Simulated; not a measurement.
# BiAsSe: what a guessed cell relaxes into

Where does this trial cell of BiAsSe go when cell and atoms are let free?

Method: DFT PBE, scalar-relativistic, plane waves, PAW.

## (1) The starting structure

The structure is hexagonal, space group P6_3/mmc (No. 194). Conventional cell: a = 4.570 Å, b = 4.570 Å, c = 9.213 Å, α = 90.00°, β = 90.00°, γ = 120.00°. Bi (site symmetry -3m) has 6 As at 3.50 Å and 6 Se at 3.50 Å as nearest neighbours. As (site symmetry -6m2) has 3 Se at 2.64 Å and 6 Bi at 3.50 Å as nearest neighbours. Se (site symmetry -6m2) is surrounded by 3 As at 2.64 Å and 6 Bi at 3.50 Å.

Structure file:

```xyz
6
Lattice="4.5701 0.0000 0.0000 -2.2850 3.9578 0.0000 0.0000 0.0000 9.2128" Properties=species:S:1:pos:R:3 pbc="T T T"
Bi    0.0000    0.0000    4.6064
Bi    0.0000    0.0000    0.0000
As    2.2850    1.3193    2.3032
As    0.0000    2.6385    6.9096
Se    0.0000    2.6385    2.3032
Se    2.2850    1.3193    6.9096
```

A structure generator made this guess: species swapped into a database cell of SrCuAs (P6_3/mmc, No. 194), with Bi on the Sr sites, As on the Cu sites and Se on the As sites. The dimensions are guesses.

## (2) A first look at the guess

Input file input.yaml:

```yaml
crystal:
  lattice:
    - [4.57006068, 0.0, 0.0]
    - [-2.28503034, 3.95778864, 0.0]
    - [0.0, 0.0, 9.21282309]
  atoms:
    - { symbol: Bi, position: [0.0, 0.0, 0.5] }
    - { symbol: Bi, position: [0.0, 0.0, 0.0] }
    - { symbol: As, position: [0.66666667, 0.33333333, 0.25] }
    - { symbol: As, position: [0.33333333, 0.66666667, 0.75] }
    - { symbol: Se, position: [0.33333333, 0.66666667, 0.25] }
    - { symbol: Se, position: [0.66666667, 0.33333333, 0.75] }
basis:
  ecutwfc: 420
kpoints:
  mp_grid: { grid: [6, 6, 2] }
hamiltonian:
  xc: pbe
scf:
  occupations: { method: gaussian, width: 0.1 }
  lower_state_search: "off"
output:
  forces: true
  stress: true
  eigenvalues: true
```

Started as:

```bash
> dft run input.yaml --threads 1 --pin off --max-ram 2560MiB --backend cpu --events-out ev --progress --plain --runs-dir out
```

The log of the run, cut to the lines that bear on the results:

```text
Warning: RAYON_NUM_THREADS=1 ignored (pool sized by the plan → 1); use --threads N
[...]
Pseudopotentials: kind: paw
Pseudopotential: Bi, paw, valence charge 15, recommended cutoff 420 eV (normal), Bi.paw
Pseudopotential: As, paw, valence charge 15, recommended cutoff 420 eV (normal), As.paw
Pseudopotential: Se, paw, valence charge 16, recommended cutoff 420 eV (normal), Se.paw
Functional definition: PBE
[...]
Crystal: 6 atoms, lattice volume = 166.635 Å³
Basis set: ecut = 420 eV, 3337 PW (Γ), exchange–correlation on 64×64×128 points (8 copies of the dense FFT grid, shifted against one another)
Bands: 56, of which v1, the nominal top of the filled ones, is band 46 counted from 1 (45 counted from 0)
[...]
SCF converged after 7 iterations
Free energy (F): -45440.727960 eV
[...]
E sigma→0 (E₀):  -45440.717991 eV
Entropy (-TS):   -0.019938 eV (-3.323 meV/atom)
Fermi energy:    9.322389 eV
[...]
--- Forces (eV/Å), atoms counted from 1 ---
  atom   1  Bi    -0.00000000     0.00000000     0.00000000
  atom   2  Bi    -0.00000000    -0.00000000    -0.00000000
  atom   3  As     0.00000000     0.00000000     0.00000000
  atom   4  As     0.00000000     0.00000000     0.00000000
  atom   5  Se    -0.00000000     0.00000000     0.00000000
  atom   6  Se     0.00000000     0.00000000     0.00000000
[...]
--- Stress (GPa, compression-positive) ---
        1.141382       0.000000      -0.000000
        0.000000       1.141382       0.000000
       -0.000000       0.000000      -6.238746
  P = ⅓ Tr σ = -1.3187 GPa (-13.187 kbar)
--- Band table (eV; the first three rows and the last of 14) ---
[...]
```

It took 8.9 s on 1 thread of Intel Xeon at 2.70GHz, shared host; peak memory 0.5 GiB.

The probe gives pressure -1.3 GPa, largest force 0.00 eV/Å, gap on this mesh none (metal). The relaxation goes to the converged mesh at once.

[end of part 1 of 3]
